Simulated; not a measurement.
# CH₅InOS₂: one molecule under many settings

Aim: run CH₅InOS₂ under a spread of inputs, and see what each costs and gives.

The runs use an electronic-structure code, Gaussian basis; the settings change from run to run.

### 1 The geometry

The structure was relaxed beforehand with PBE0-D4 in a triple-zeta def2 set. In takes a core potential in def2 sets; no spin-orbit term is included.

10 atoms, charge 0, spin multiplicity 1.

Atoms are counted from 1 here; the program's logs count them from 0.

Bond lengths: C1–O2 1.402 Å, C1–H6 1.099 Å, C1–H7 1.095 Å, C1–H8 1.099 Å, O2–In3 1.981 Å, In3–S4 2.360 Å, In3–S5 2.372 Å, S4–H9 1.345 Å, S5–H10 1.345 Å. Angles: O2–C1–H6 112.9°, O2–C1–H7 108.4°, O2–C1–H8 112.8°, H6–C1–H7 107.3°, H6–C1–H8 107.8°, H7–C1–H8 107.3°, C1–O2–In3 121.8°, O2–In3–S4 115.1°, O2–In3–S5 118.4°, S4–In3–S5 126.5°, In3–S4–H9 91.5°, In3–S5–H10 92.0°.

### 2 B97/def2-TZVP

This run has unrestricted orbitals, coordinates scaled by 1.05, relativity set to scalar, high accuracy.

Contents of in.yaml:

```yaml
crystal:
  periodic: [false, false, false]
  atoms:
    - {symbol: C, position_ang: [-0.012401, 1.025001, 1.427032]}
    - {symbol: O, position_ang: [-0.177329, -0.363546, 0.965536]}
    - {symbol: In, position_ang: [-0.012400, -0.877883, -1.043551]}
    - {symbol: S, position_ang: [-0.333702, -3.284195, -1.542846]}
    - {symbol: S, position_ang: [0.480792, 0.924254, -2.690228]}
    - {symbol: H, position_ang: [1.031411, 1.456245, 1.188575]}
    - {symbol: H, position_ang: [-0.137714, 1.045810, 2.569868]}
    - {symbol: H, position_ang: [-0.800414, 1.741407, 0.982097]}
    - {symbol: H, position_ang: [-0.549284, -3.576134, -0.177843]}
    - {symbol: H, position_ang: [0.511041, 1.909063, -1.678641]}
basis:
  gaussian: {orbitals: def2-TZVP}
magnetization: {spin_polarized: true, initial_magnetization: 0}
hamiltonian: {xc: {name: B97}, pseudopotentials: {relativity: scalar}}
accuracy: high
output: {forces: true}
```

The run is started by

```bash
$ dft run in.yaml --threads 4 --pin off --events-out ev --progress --plain --max-ram 10444MiB
```

Log (excerpt; [...] marks lines left out):

```text
Functional definition: B97
  name "B97"
  cite "Becke, J. Chem. Phys. 107, 8554 (1997) doi:10.1063/1.475007"
[...]
      + integral(e_c_pw_opposite_spin*poly(b97_u_opposite, cos0, cos1, cos2))
4028 factors; integrals over basis functions are off by at most 3.8e-8 eV
[...]
mean field -30064.86452099 eV, -1104.8633924494 hartree, gradient 1.7e-8 eV, S^2 0.000000; 0 other end points of the search recorded, 0 dependent functions left out
[...]
reference -30064.86452418 eV, -1104.8633925666 hartree; 36, 36 occupied and 180, 180 virtual orbitals, 4028 factors
Total energy: -30064.86452418 eV, -1104.8633925666 hartree
Relativity: scalar
Atom 0 at    -0.012401     1.025001     1.427032 Å, force     0.016575     0.061722    -0.055462 eV/Å
Atom 1 at    -0.177329    -0.363546     0.965536 Å, force     0.267863     1.388399    -0.369859 eV/Å
Atom 2 at    -0.012400    -0.877883    -1.043551 Å, force    -0.024489     0.172918     0.448777 eV/Å
Atom 3 at    -0.333702    -3.284195    -1.542846 Å, force    -0.094066     0.588052     1.509685 eV/Å
Atom 4 at     0.480792     0.924254    -2.690228 Å, force    -0.137213     0.335589     1.518191 eV/Å
Atom 5 at     1.031411     1.456245     1.188575 Å, force    -1.382224    -0.651862     0.283150 eV/Å
Atom 6 at    -0.137714     1.045810     2.569868 Å, force     0.146689    -0.185769    -1.563081 eV/Å
Atom 7 at    -0.800414     1.741407     0.982097 Å, force     1.026150    -1.026352     0.554324 eV/Å
Atom 8 at    -0.549284    -3.576134    -0.177843 Å, force     0.218061     0.322788    -1.344828 eV/Å
Atom 9 at     0.511041     1.909063    -1.678641 Å, force    -0.037345    -1.005486    -0.980897 eV/Å
Dipole moment:     0.013807     0.210265     0.151359 e Å
```

It took 68 s on 4 threads of Arm Neoverse V1, shared host; peak memory 2.4 GiB.

Largest force 1.623 eV/Å, dipole 1.25 D, ⟨S²⟩ 0.000.

### 3 HSE06/STO-3G

This run has relativity set to none.

Contents of in.yaml:

```yaml
crystal:
  periodic: [false, false, false]
  atoms:
    - {symbol: C, position_ang: [-0.011811, 0.976191, 1.359078]}
    - {symbol: O, position_ang: [-0.168885, -0.346234, 0.919558]}
    - {symbol: In, position_ang: [-0.011810, -0.836079, -0.993858]}
    - {symbol: S, position_ang: [-0.317811, -3.127805, -1.469377]}
    - {symbol: S, position_ang: [0.457897, 0.880242, -2.562122]}
    - {symbol: H, position_ang: [0.982296, 1.386900, 1.131977]}
    - {symbol: H, position_ang: [-0.131156, 0.996009, 2.447494]}
    - {symbol: H, position_ang: [-0.762299, 1.658482, 0.935331]}
    - {symbol: H, position_ang: [-0.523127, -3.405842, -0.169374]}
    - {symbol: H, position_ang: [0.486706, 1.818156, -1.598705]}
basis:
  gaussian: {orbitals: STO-3G}
hamiltonian: {xc: {name: HSE06}, pseudopotentials: {relativity: none}}
output: {forces: true}
```

The command is unchanged.

Log (excerpt; [...] marks lines left out):

```text
Functional definition: HSE06
  name "HSE06"
  cite "Heyd, Scuseria & Ernzerhof, J. Chem. Phys. 118, 8207 (2003) doi:10.1063/1.1564060"
  cite "Krukau, Vydrov, Izmaylov & Scuseria, J. Chem. Phys. 125, 224106 (2006) doi:10.1063/1.2404663"
  cite "Heyd & Scuseria, J. Chem. Phys. 120, 7274 (2004) doi:10.1063/1.1668634"
  cite "Ernzerhof & Perdew, J. Chem. Phys. 109, 3313 (1998) doi:10.1063/1.476928"
  cite "Perdew, Burke & Ernzerhof, Phys. Rev. Lett. 77, 3865 (1996) doi:10.1103/PhysRevLett.77.3865"
  parent pbe
[...]
  # The whole range is PBE's own exchange, as in plane waves. The composition of these papers is wPBEh.
[...]
777 factors; integrals over basis functions are off by at most 4.7e-5 eV
87 factors; integrals over basis functions are off by at most 2.1e-7 eV
[...]
Atom 0 at    -0.011811     0.976191     1.359078 Å, force     0.133933     0.576386    -0.297220 eV/Å
Atom 1 at    -0.168885    -0.346234     0.919558 Å, force    -0.163545    -2.439177    -1.830455 eV/Å
Atom 2 at    -0.011810    -0.836079    -0.993858 Å, force     0.016381     0.342280     0.334717 eV/Å
Atom 3 at    -0.317811    -3.127805    -1.469377 Å, force     0.224260     1.429582     0.022897 eV/Å
Atom 4 at     0.457897     0.880242    -2.562122 Å, force    -0.276674    -1.251447     0.612654 eV/Å
Atom 5 at     0.982296     1.386900     1.131977 Å, force     0.421265     0.482741     0.014655 eV/Å
Atom 6 at    -0.131156     0.996009     2.447494 Å, force    -0.049606     0.157573     0.640960 eV/Å
Atom 7 at    -0.762299     1.658482     0.935331 Å, force    -0.254294     0.588047    -0.062980 eV/Å
Atom 8 at    -0.523127    -3.405842    -0.169374 Å, force    -0.069376    -0.173998     0.336031 eV/Å
Atom 9 at     0.486706     1.818156    -1.598705 Å, force     0.017657     0.288013     0.228742 eV/Å
Dipole moment:     0.001939     0.148832     0.169520 e Å
```

Wall time 1.4 s (4 threads of Arm Neoverse V1, shared host).

Largest force 3.054 eV/Å, dipole 1.08 D.

### 4 PBEsol/ANO-RCC-VTZP

Options: D4 dispersion.

in.yaml, as its differences from that of step 3:

```diff
@@ -14,4 +14,4 @@
 basis:
-  gaussian: {orbitals: STO-3G}
-hamiltonian: {xc: {name: HSE06}, pseudopotentials: {relativity: none}}
+  gaussian: {orbitals: ANO-RCC-VTZP}
+hamiltonian: {xc: {name: PBEsol}, dispersion: d4}
 output: {forces: true}
```

The command is unchanged.

Log (excerpt; [...] marks lines left out):

```text
Functional definition: PBEsol
  name "PBEsol"
  cite "Perdew et al., Phys. Rev. Lett. 100, 136406 (2008) doi:10.1103/PhysRevLett.100.136406"
  cite "Perdew, Burke & Ernzerhof, Phys. Rev. Lett. 77, 3865 (1996) doi:10.1103/PhysRevLett.77.3865"
  parent pbesol
[...]
2004 factors; their error is unknown
[...]
mean field -184784.02576356 eV, -6790.6876956997 hartree, gradient 3.3e-5 eV, S^2 0.000000; 0 other end points of the search recorded, 0 dependent functions left out
[...]
reference -184784.02585602 eV, -6790.6876990974 hartree; 50, 50 occupied and 216, 216 virtual orbitals, 2004 factors
Total energy: -184784.11605521 eV, -6790.6910138567 hartree
Relativity: scalar
Atom 0 at    -0.011811     0.976191     1.359078 Å, force     0.014590    -0.004718    -0.135273 eV/Å
Atom 1 at    -0.168885    -0.346234     0.919558 Å, force    -0.064017    -0.293352     0.144804 eV/Å
Atom 2 at    -0.011810    -0.836079    -0.993858 Å, force     0.009991    -0.009765    -0.081546 eV/Å
Atom 3 at    -0.317811    -3.127805    -1.469377 Å, force     0.046966     0.010412    -0.371604 eV/Å
Atom 4 at     0.457897     0.880242    -2.562122 Å, force     0.011061    -0.194575    -0.340632 eV/Å
Atom 5 at     0.982296     1.386900     1.131977 Å, force     0.282620     0.123133    -0.052107 eV/Å
Atom 6 at    -0.131156     0.996009     2.447494 Å, force    -0.037935    -0.018780     0.311029 eV/Å
Atom 7 at    -0.762299     1.658482     0.935331 Å, force    -0.214428     0.201304    -0.107826 eV/Å
Atom 8 at    -0.523127    -3.405842    -0.169374 Å, force    -0.048386    -0.035089     0.346079 eV/Å
Atom 9 at     0.486706     1.818156    -1.598705 Å, force    -0.000462     0.221432     0.287076 eV/Å
Dipole moment:     0.013013     0.202602     0.149064 e Å
```

Wall time 12 s (4 threads of Arm Neoverse V1, shared host); peak memory 0.7 GiB.

Largest force 0.392 eV/Å, dipole 1.21 D.

### 5 CAM-B3LYP/def2-TZVPD

Set apart from the defaults: D3(BJ) dispersion.

in.yaml, as its differences from that of step 4:

```diff
@@ -14,4 +14,4 @@
 basis:
-  gaussian: {orbitals: ANO-RCC-VTZP}
-hamiltonian: {xc: {name: PBEsol}, dispersion: d4}
+  gaussian: {orbitals: def2-TZVPD}
+hamiltonian: {xc: {name: CAM-B3LYP}, dispersion: d3bj}
 output: {forces: true}
```

The command is unchanged.

Log (excerpt; [...] marks lines left out):

```text
Functional definition: CAM-B3LYP
  name "CAM-B3LYP"
  cite "Yanai, Tew & Handy, Chem. Phys. Lett. 393, 51 (2004) doi:10.1016/j.cplett.2004.06.011"
  cite "Iikura, Tsuneda, Yanai & Hirao, J. Chem. Phys. 115, 3540 (2001) doi:10.1063/1.1383587"
  cite "Becke, Phys. Rev. A 38, 3098 (1988) doi:10.1103/PhysRevA.38.3098"
  cite "Lee, Yang & Parr, Phys. Rev. B 37, 785 (1988) doi:10.1103/PhysRevB.37.785"
  cite "Vosko, Wilk & Nusair, Can. J. Phys. 58, 1200 (1980) doi:10.1139/p80-159"
[...]
  # Exact exchange under (alpha + beta erf(omega r))/r, Becke's under what is left of 1/r.
[...]
1711 factors; their error is unknown
608 factors; integrals over basis functions are off by at most 3.5e-5 eV
[...]
mean field -30012.93119095 eV, -1102.9548777721 hartree, gradient 4.1e-5 eV, S^2 0.000000; 0 other end points of the search recorded, 0 dependent functions left out
[...]
Atom 0 at    -0.011811     0.976191     1.359078 Å, force     0.016692     0.237315     0.174707 eV/Å
Atom 1 at    -0.168885    -0.346234     0.919558 Å, force     0.005909    -0.094800    -0.170342 eV/Å
Atom 2 at    -0.011810    -0.836079    -0.993858 Å, force    -0.005014    -0.030675     0.019375 eV/Å
Atom 3 at    -0.317811    -3.127805    -1.469377 Å, force    -0.013520     0.005533     0.108982 eV/Å
Atom 4 at     0.457897     0.880242    -2.562122 Å, force    -0.006223     0.052497     0.109566 eV/Å
Atom 5 at     0.982296     1.386900     1.131977 Å, force    -0.072311    -0.052910     0.004264 eV/Å
Atom 6 at    -0.131156     0.996009     2.447494 Å, force     0.009353     0.002100    -0.082934 eV/Å
Atom 7 at    -0.762299     1.658482     0.935331 Å, force     0.050019    -0.070504     0.018053 eV/Å
Atom 8 at    -0.523127    -3.405842    -0.169374 Å, force     0.008706    -0.015331    -0.089276 eV/Å
Atom 9 at     0.486706     1.818156    -1.598705 Å, force     0.006388    -0.033224    -0.092394 eV/Å
Dipole moment:     0.016165     0.214554     0.137469 e Å
```

Run time: 11 s. Hardware: 4 threads of Arm Neoverse V1, shared host; peak memory 1.3 GiB.

Largest force 0.295 eV/Å, dipole 1.23 D.

[end of part 1 of 2]
